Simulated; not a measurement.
RbRhO3: single point with PBE

Crystal: RbRhO3.

```
CELL_PARAMETERS angstrom
4.04271 0.00000 0.00000
0.00000 4.04271 0.00000
0.00000 0.00000 4.04271
ATOMIC_POSITIONS crystal
Rh 0.49369 0.49945 0.49684
Rb 0.99235 0.00815 0.99595
O 0.01088 0.49359 0.48759
O 0.50829 0.00709 0.51767
O 0.49477 0.50998 0.00508
```

The cell comes from a database or a generator and needn't be the stable form of this composition.

The cell isn't the ideal one: atoms moved at random, drawn with an rms of 0.05 Å.

```
Program             : unnamed code
Task                : single point
Functional          : PBE
Potentials or basis : built-in PAW
Cutoff              : 420 eV (not typed: the program's choice for these potentials)
k mesh              : 7 × 7 × 7
Occupations         : fermi-dirac, width 0.05 eV
Spin                : no spin polarisation
```

```
Pressure               : -2.9 GPa
Largest force          : 0.383 eV/Å
Band gap on the k mesh : none (metal or under the smearing width)
```

Forces in eV/Å, atoms in the order of the input:
```
Rh  -0.072  0.043 -0.049
Rb   0.123 -0.130  0.084
O   -0.267  0.197  0.192
O    0.029 -0.127 -0.150
O    0.187  0.017 -0.076
```

Stress tensor (GPa, compression positive):
```
-2.39  0.00  0.05
 0.00 -3.32  0.08
 0.05  0.08 -3.11
```

Levels at points of the mesh, in eV from the Fermi level:
| k point | band 20 | band 21 | band 22 | band 23 | band 24 | band 25 |
| --- | --- | --- | --- | --- | --- | --- |
| (0.00, 0.00, 0.00) | -1.55 | -1.40 | -1.24 | -1.00 | -0.73 | -0.61 |

It took 11 s on 2 threads of Intel(R) Xeon(R) CPU @ 2.60GHz (Ice Lake), with other jobs on the host, peak memory 0.58 GiB.

Caveat: the pressure holds a Pulay correction of +0.6 GPa for the finite cutoff.
